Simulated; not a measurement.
# HfTeSe (P3m1): notebook

The runs below take HfTeSe through single point, equation of state, with LDA.

Everything below comes from runs of the program. Logs are shortened: lines on timing, memory, paths and dates and some standing lists are left out, and cuts for length are marked.

## 1. The crystal as given

Symmetry: P3m1, No. 156, trigonal system. Conventional cell: a = 3.884 Å, b = 3.884 Å, c = 6.770 Å, α = 90.00°, β = 90.00°, γ = 120.00°. Around Hf (site symmetry 3m) lie 3 Se at 2.67 Å and 3 Te at 2.89 Å. Te (site symmetry 3m) has 3 Hf at 2.89 Å as nearest neighbours. Se (site symmetry 3m) is surrounded by 3 Hf at 2.67 Å.

The cell comes from a database or a generator and needn't be the stable form of this composition.

## 2. Single point, LDA, 27.71 Å³/atom (volume scaled by 0.94)

Input file input.yaml:

```yaml
crystal:
  lattice:
    - [3.8047250936, 0.0, 0.0]
    - [-1.9023625468, 3.2949885855, 0.0]
    - [0.0, 0.0, 6.631386187]
  atoms:
    - { symbol: Hf, position: [0.0, 0.0, 0.98176568] }
    - { symbol: Te, position: [0.6666666667, 0.3333333333, 0.250715] }
    - { symbol: Se, position: [0.3333333333, 0.6666666667, 0.76751931] }
kpoints:
  mp_grid: { grid: [8, 8, 4] }
scf:
  occupations: { method: fermi_dirac, width: 0.05 }
hamiltonian:
  xc: lda
  pseudopotentials: { kind: all_electron, lapw: { basis_error: 0.002 } }
output:
  forces: true
  stress: true
  eigenvalues: true
```

Potentials or basis: all-electron LAPW, scalar-relativistic.

The run is started by

```console
$ dft run input.yaml --threads 2 --pin off --max-ram 8192MiB --backend cpu --events-out ev --progress --plain --runs-dir out
```

The program printed:

```text
Warning: RAYON_NUM_THREADS=2 ignored (pool sized by the plan → 2); use --threads N
LAPW: plane waves up to 8.418 Å⁻¹, error target 2.0e-3 eV per atom; small_component_spin mean_spin; Se in spheres of 1.231 Å, 24 of its electrons in bands, Dirac shells []; Te in spheres of 1.385 Å, 24 of its electrons in bands, Dirac shells []; Hf in spheres of 1.385 Å, 42 of its electrons in bands, Dirac shells [] (how accurate: hamiltonian.pseudopotentials.lapw.basis_error, Limitations)
Engine: dft, aarch64-unknown-linux-gnu
Pseudopotentials: kind: all_electron
Pseudopotential: Hf, LAPW, valence charge 42, lapw/all_electron/scalar/gaussian/Hf, Koelling and Harmon's equation, gaussian nucleus
Pseudopotential: Te, LAPW, valence charge 24, lapw/all_electron/scalar/gaussian/Te, Koelling and Harmon's equation, gaussian nucleus
Pseudopotential: Se, LAPW, valence charge 24, lapw/all_electron/scalar/gaussian/Se, Koelling and Harmon's equation, gaussian nucleus
Functional definition: SPW92
  exchange = slater_x
  correlation = pw_c
Crystal: 3 atoms, lattice volume = 83.135 Å³
Basis set: ecut = 269.9624121631292 eV, 845 PW (Γ), exchange–correlation at level 2
Bands: 54, of which v1, the nominal top of the filled ones, is band 45 counted from 1 (44 counted from 0)
Symmetry: 6 space group operations
Space group: P3m1 (ITA 156), of the structure as read, at distance tolerance 4.4e-5 Å
k-points: 35 of 256 (time reversal used)
Non-local potential: Hf, projectors of the file, none
Non-local potential: Te, projectors of the file, none
Non-local potential: Se, projectors of the file, none
Initial density: superposition of atomic densities (chi_scale 0.1, normalization cell, long waves kept (reshape's long-wave potential 0.21 eV rms))
Initial wavefunctions: plane waves of lowest kinetic energy (no species holds an atomic orbital)
Functional: x = slater, c = lda
iter 1 solved again at ethr=1.18e-3 eV; its pass at ethr=1.00e-1 eV (dr2=1.06e0 eV) is discarded
SCF iter   1: F=—  HF=-660781.183895 eV  |F-HF|=—  |Δ(HF+E_count)|=         —  Δρ=2.94e-2  dr2=1.06e0  ethr=1.18e-3  ⟨swp⟩=2.0  Hψ=11831  notcnv=0
preconditioner: auto → none  [metal: Δε(μ)=0.074 eV  Ē_g=13.093 eV  σ=0.050 eV  W_gap=0.35  n_scr=34 (ndim 8)  ℏωp=22.3 eV  f_vac=0.192  D(μ)=0.38/eV (n_scr^D=0)  sad-step TF]
SCF iter   2: F=—  HF=-660780.900382 eV  |F-HF|=—  |Δ(HF+E_count)|=   2.84e-1  Δρ=1.63e-2  dr2=4.20e-1  ethr=1.18e-3  ⟨swp⟩=2.0  Hψ=5915  notcnv=0
preconditioner: auto → LDOS  [metal: Δε(μ)=0.092 eV  Ē_g=13.569 eV  σ=0.050 eV  W_gap=0.43  n_scr=34 (ndim 8)  ℏωp=22.3 eV  f_vac=0.194  D(μ)=0.78/eV (n_scr^D=2)  β→1.0]
SCF iter   3: F=—  HF=-660780.873156 eV  |F-HF|=—  |Δ(HF+E_count)|=   2.72e-2  Δρ=7.33e-3  dr2=2.38e-1  ethr=4.67e-4  ⟨swp⟩=3.0  Hψ=5946  notcnv=0
iter 4 solved again at ethr=7.81e-6 eV; its pass at ethr=2.64e-4 eV (dr2=7.03e-3 eV) is discarded
SCF iter   4: F=—  HF=-660780.786279 eV  |F-HF|=—  |Δ(HF+E_count)|=   8.69e-2  Δρ=2.10e-3  dr2=6.98e-3  ethr=7.81e-6  ⟨swp⟩=2.0  Hψ=9775  notcnv=0
SCF iter   5: F=—  HF=-660780.783901 eV  |F-HF|=—  |Δ(HF+E_count)|=         —  Δρ=4.71e-4  dr2=2.19e-4  ethr=7.76e-6  ⟨swp⟩=2.0  Hψ=5611  notcnv=0
the basis was enlarged: its passes take 89.4 KiB over the memory plan, 2 of 2 planned eigensolver slots
SCF iter   6: F=—  HF=-660780.783737 eV  |F-HF|=—  |Δ(HF+E_count)|=   1.63e-4  Δρ=1.51e-4  dr2=3.12e-5  ethr=2.43e-7  ⟨swp⟩=2.4  Hψ=5625  notcnv=0
SCF iter   7: F=—  HF=-660780.783734 eV  |F-HF|=—  |Δ(HF+E_count)|=   3.31e-6  Δρ=6.04e-5  dr2=2.42e-6  ethr=3.47e-8  ⟨swp⟩=2.0  Hψ=5611  notcnv=0
SCF iter   8: F=—  HF=-660780.783733 eV  |F-HF|=—  |Δ(HF+E_count)|=   1.15e-6  Δρ=2.42e-5  dr2=3.05e-7  ethr=2.69e-9  ⟨swp⟩=2.2  Hψ=5617  notcnv=0
SCF iter   9: F=-660780.783733 eV  HF=-660780.783733 eV  |F-HF|=1.78e-8  |Δ(HF+E_count)|=   2.11e-7  Δρ=5.23e-6  dr2=2.57e-8  ethr=3.39e-10  ⟨swp⟩=2.8  Hψ=5675  notcnv=0
SCF 1 converged in 9 iterations: F = -660780.783733 eV  dr2 = 2.57e-8
SCF converged after 9 iterations
Free energy (F): -660780.783733 eV
Harris-Foulkes:  -660780.783733 eV  (|F-HF|=1.78e-8)
Internal energy: -660780.777932 eV  (E = F + TS)
E sigma→0 (E₀):  -660780.780833 eV
Entropy (-TS):   -0.005801 eV (-1.934 meV/atom)
Fermi energy:    11.945369 eV
--- Per-component energies (eV) ---
  E_band       = -6867.080529
  E_kinetic    = 718715.136367
  E_xc         = -15115.644326
  E_electrostatic = -1364380.269974  (all electrons and nuclei)
  E_smearing   = -0.005801  (= −TS)
  E_closure    = 0.000000  (closes the sum)
  E_atoms      = -660761.555346  (free atoms, spherical and without spin; not in F)
  Σ components = -660780.783733   (vs F -660780.783733, Δ=0.00e0)
  Basis errors (estimates in eV, not in F): energy 6.4e-4 per atom: plane waves 5.6e-4 (3.3e-4 summed), levels above the bands 1.1e-72, relativity 8.7e-9, radial functions 7.9e-5, core shells 7.8e-8; eigenvalues (radial functions only) 3.0e-6; not estimated: angular momenta, meshes, grids; target (lapw.basis_error) 2.0e-3; muffin-tin radii Se 1.231 Å, Te 1.385 Å, Hf 1.385 Å
--- Forces (eV/Å), atoms counted from 1 ---
  atom   1  Hf     0.00000000     0.00000000    -0.21310221
  atom   2  Te    -0.00000000    -0.00000000     0.61826844
  atom   3  Se     0.00000000     0.00000000    -0.40516358
  max |Σ_I F_I| component: 2.65e-6 eV/Å
--- Stress (GPa, compression-positive) ---
       -0.213646       0.000000       0.000000
        0.000000      -0.213646       0.000000
        0.000000       0.000000       1.749884
  P = ⅓ Tr σ = 0.4409 GPa (4.409 kbar)
--- Band table (eV; the first three rows and the last of 35) ---
  k-point 0: bands = ["-361.5267", "-361.5267", "-361.5169", "-195.0255", "-189.9181", "-189.9181", "-189.9126", "-189.8903", "-189.8903", "-146.4759", "-135.0667", "-135.0616", "-135.0616", "-96.7076", "-96.7076", "-96.6768", "-50.8107", "-35.8334", "-35.8334", "-35.8260", "-35.8231", "-35.8231", "-24.3314", "-24.3314", "-24.3035", "-24.3035", "-24.2891", "-19.4927", "-19.4485", "-19.4485", "-1.9322", "-0.8447", "-0.8258", "-0.8176", "-0.8162", "-0.8162", "-0.8104", "-0.8104", "0.4283", "6.4773", "8.8375", "8.8375", "11.3021", "12.1942", "12.1942", "12.7765", "12.7765", "13.1240", "15.4269", "16.4234", "16.4234", "17.1133", "19.9677", "19.9677"]
  k-point 1: bands = ["-361.5267", "-361.5267", "-361.5169", "-195.0255", "-189.9181", "-189.9181", "-189.9126", "-189.8903", "-189.8903", "-146.4759", "-135.0667", "-135.0616", "-135.0616", "-96.7076", "-96.7076", "-96.6768", "-50.8107", "-35.8334", "-35.8334", "-35.8260", "-35.8231", "-35.8231", "-24.3314", "-24.3314", "-24.3035", "-24.3035", "-24.2891", "-19.4927", "-19.4485", "-19.4485", "-1.8976", "-0.8436", "-0.8220", "-0.8176", "-0.8162", "-0.8162", "-0.8104", "-0.8104", "0.3257", "6.8811", "8.8489", "8.8489", "10.3327", "12.1359", "12.1359", "12.7673", "12.7673", "13.4298", "15.9648", "16.5893", "16.5893", "17.5608", "20.0249", "20.0249"]
  k-point 2: bands = ["-361.5267", "-361.5267", "-361.5169", "-195.0255", "-189.9181", "-189.9181", "-189.9126", "-189.8903", "-189.8903", "-146.4759", "-135.0667", "-135.0616", "-135.0616", "-96.7076", "-96.7076", "-96.6768", "-50.8107", "-35.8334", "-35.8334", "-35.8260", "-35.8231", "-35.8231", "-24.3313", "-24.3313", "-24.3035", "-24.3035", "-24.2891", "-19.4927", "-19.4485", "-19.4485", "-1.8611", "-0.8427", "-0.8176", "-0.8168", "-0.8162", "-0.8162", "-0.8104", "-0.8104", "0.2230", "7.4761", "8.8605", "8.8605", "9.3840", "12.0796", "12.0796", "12.7579", "12.7579", "13.5515", "16.4162", "16.7681", "16.7681", "18.4524", "19.5716", "20.0383"]
  k-point 34: bands = ["-361.5267", "-361.5267", "-361.5169", "-195.0255", "-189.9181", "-189.9181", "-189.9126", "-189.8903", "-189.8903", "-146.4759", "-135.0667", "-135.0616", "-135.0616", "-96.7076", "-96.7076", "-96.6768", "-50.8073", "-35.8333", "-35.8329", "-35.8255", "-35.8229", "-35.8228", "-24.3295", "-24.3261", "-24.3061", "-24.3039", "-24.2845", "-19.5508", "-19.5156", "-19.4564", "-1.1468", "-0.8346", "-0.8330", "-0.8214", "-0.8172", "-0.8148", "-0.8101", "-0.6703", "1.3605", "6.9728", "7.6253", "8.0656", "8.9601", "9.5098", "9.8296", "13.1307", "13.9581", "14.1478", "16.0203", "17.1586", "17.8011", "18.2449", "19.1424", "19.8370"]
```

It took 34 s on 2 threads of Arm Neoverse V2, shared host; peak memory 0.48 GiB.

Results:

```yaml
Free_energy: -660780.7837 eV
Pressure: 0.4 GPa
Largest_force: 0.618 eV/Å
Band_gap_on_the_k_mesh: none (metal or under the smearing width)
```

## 3. Single point, LDA, 28.30 Å³/atom (volume scaled by 0.96)

input.yaml: that of step 2 with these lines changed.

```diff
@@ -2,5 +2,5 @@
   lattice:
-    - [3.8047250936, 0.0, 0.0]
-    - [-1.9023625468, 3.2949885855, 0.0]
-    - [0.0, 0.0, 6.631386187]
+    - [3.8315198151, 0.0, 0.0]
+    - [-1.9157599076, 3.318193495, 0.0]
+    - [0.0, 0.0, 6.6780876284]
   atoms:
```

Potentials or basis: all-electron LAPW, scalar-relativistic.

The run is started by

```console
$ dft run input.yaml --threads 2 --pin off --max-ram 8192MiB --backend cpu --events-out ev --progress --plain --runs-dir out
```

Wall time 35 s (2 threads of Arm Neoverse V2, shared host); peak memory 0.48 GiB.

The run converged. Its results:

```yaml
Free_energy: -660780.7798 eV
Pressure: -1.1 GPa
Largest_force: 0.356 eV/Å
Band_gap_on_the_k_mesh: none (metal or under the smearing width)
```

## 4. Single point, LDA, 28.89 Å³/atom (volume scaled by 0.98)

input.yaml: that of step 3 with these lines changed.

```diff
@@ -2,5 +2,5 @@
   lattice:
-    - [3.8315198151, 0.0, 0.0]
-    - [-1.9157599076, 3.318193495, 0.0]
-    - [0.0, 0.0, 6.6780876284]
+    - [3.8579449247, 0.0, 0.0]
+    - [-1.9289724624, 3.3410783112, 0.0]
+    - [0.0, 0.0, 6.7241448606]
   atoms:
```

The run is started by

```console
$ dft run input.yaml --threads 2 --pin off --max-ram 8192MiB --backend cpu --events-out ev --progress --plain --runs-dir out
```

It took 34 s on 2 threads of Arm Neoverse V2, shared host; peak memory 0.48 GiB.

The run converged. Its results:

* Free energy: -660780.7596 eV
* Pressure: -2.5 GPa
* Largest force: 0.157 eV/Å
* Band gap on the k mesh: none (metal or under the smearing width)

## 5. Single point, LDA, 29.48 Å³/atom

input.yaml: that of step 4 with these lines changed.

```diff
@@ -2,5 +2,5 @@
   lattice:
-    - [3.8579449247, 0.0, 0.0]
-    - [-1.9289724624, 3.3410783112, 0.0]
-    - [0.0, 0.0, 6.7241448606]
+    - [3.8840129109, 0.0, 0.0]
+    - [-1.9420064555, 3.3636538495, 0.0]
+    - [0.0, 0.0, 6.76957965]
   atoms:
```

The run is started by

```console
$ dft run input.yaml --threads 2 --pin off --max-ram 8192MiB --backend cpu --events-out ev --progress --plain --runs-dir out
```

Wall time 33 s (2 threads of Arm Neoverse V2, shared host); peak memory 0.48 GiB.

Results (log left out):

```
Free energy            : -660780.7248 eV
Pressure               : -3.8 GPa
Largest force          : 0.249 eV/Å
Band gap on the k mesh : none (metal or under the smearing width)
```

## 6. Single point, LDA, 30.07 Å³/atom (volume scaled by 1.02)

input.yaml: that of step 5 with these lines changed.

```diff
@@ -2,5 +2,5 @@
   lattice:
-    - [3.8840129109, 0.0, 0.0]
-    - [-1.9420064555, 3.3636538495, 0.0]
-    - [0.0, 0.0, 6.76957965]
+    - [3.9097356003, 0.0, 0.0]
+    - [-1.9548678002, 3.385930352, 0.0]
+    - [0.0, 0.0, 6.8144126099]
   atoms:
```

Potentials or basis: all-electron LAPW, scalar-relativistic.

The run is started by

```console
$ dft run input.yaml --threads 2 --pin off --max-ram 8192MiB --backend cpu --events-out ev --progress --plain --runs-dir out
```

It took 31 s on 2 threads of Arm Neoverse V2, shared host; peak memory 0.47 GiB.

Results (log left out):

```yaml
Free_energy: -660780.6770 eV
Pressure: -4.9 GPa
Largest_force: 0.438 eV/Å
Band_gap_on_the_k_mesh: none (metal or under the smearing width)
```

## 7. Single point, LDA, 30.66 Å³/atom (volume scaled by 1.04)

input.yaml: that of step 6 with these lines changed.

```diff
@@ -2,5 +2,5 @@
   lattice:
-    - [3.9097356003, 0.0, 0.0]
-    - [-1.9548678002, 3.385930352, 0.0]
-    - [0.0, 0.0, 6.8144126099]
+    - [3.9351242052, 0.0, 0.0]
+    - [-1.9675621027, 3.4079175288, 0.0]
+    - [0.0, 0.0, 6.8586632823]
   atoms:
```

The run is started by

```console
$ dft run input.yaml --threads 2 --pin off --max-ram 8192MiB --backend cpu --events-out ev --progress --plain --runs-dir out
```

Wall time 31 s (2 threads of Arm Neoverse V2, shared host); peak memory 0.47 GiB.

It converged, with:

```yaml
Free_energy: -660780.6175 eV
Pressure: -5.9 GPa
Largest_force: 0.613 eV/Å
Band_gap_on_the_k_mesh: none (metal or under the smearing width)
```

## 8. Single point, LDA, 31.25 Å³/atom (volume scaled by 1.06)

input.yaml: that of step 7 with these lines changed.

```diff
@@ -2,5 +2,5 @@
   lattice:
-    - [3.9351242052, 0.0, 0.0]
-    - [-1.9675621027, 3.4079175288, 0.0]
-    - [0.0, 0.0, 6.8586632823]
+    - [3.9601893664, 0.0, 0.0]
+    - [-1.9800946833, 3.4296245951, 0.0]
+    - [0.0, 0.0, 6.9023502135]
   atoms:
```

The run is started by

```console
$ dft run input.yaml --threads 2 --pin off --max-ram 8192MiB --backend cpu --events-out ev --progress --plain --runs-dir out
```

Wall time 28 s (2 threads of Arm Neoverse V2, shared host); peak memory 0.47 GiB.

Results (log left out):

```
Free energy            : -660780.5474 eV
Pressure               : -6.8 GPa
Largest force          : 0.776 eV/Å
Band gap on the k mesh : none (metal or under the smearing width)
```

## 9. Equation of state, LDA

Potentials or basis: all-electron LAPW, scalar-relativistic.

This step only gathers the single runs of the series.

Results:

```
Equilibrium volume                        : 27.87 Å³/atom
Bulk modulus at fixed shape and positions : 75 GPa
Pressure derivative of the bulk modulus   : 4.2
```

Energy against volume, from the lowest point:
```
volume (Å³/atom)  energy (meV/atom)
          27.712               0.00
          28.301               1.32
          28.891               8.05
          29.480              19.65
          30.070              35.59
          30.660              55.42
          31.249              78.77
```

Caveat: the cell was scaled at fixed shape and fractional positions, which overstates the stiffness of a crystal with free parameters, most of all of layers and chains.
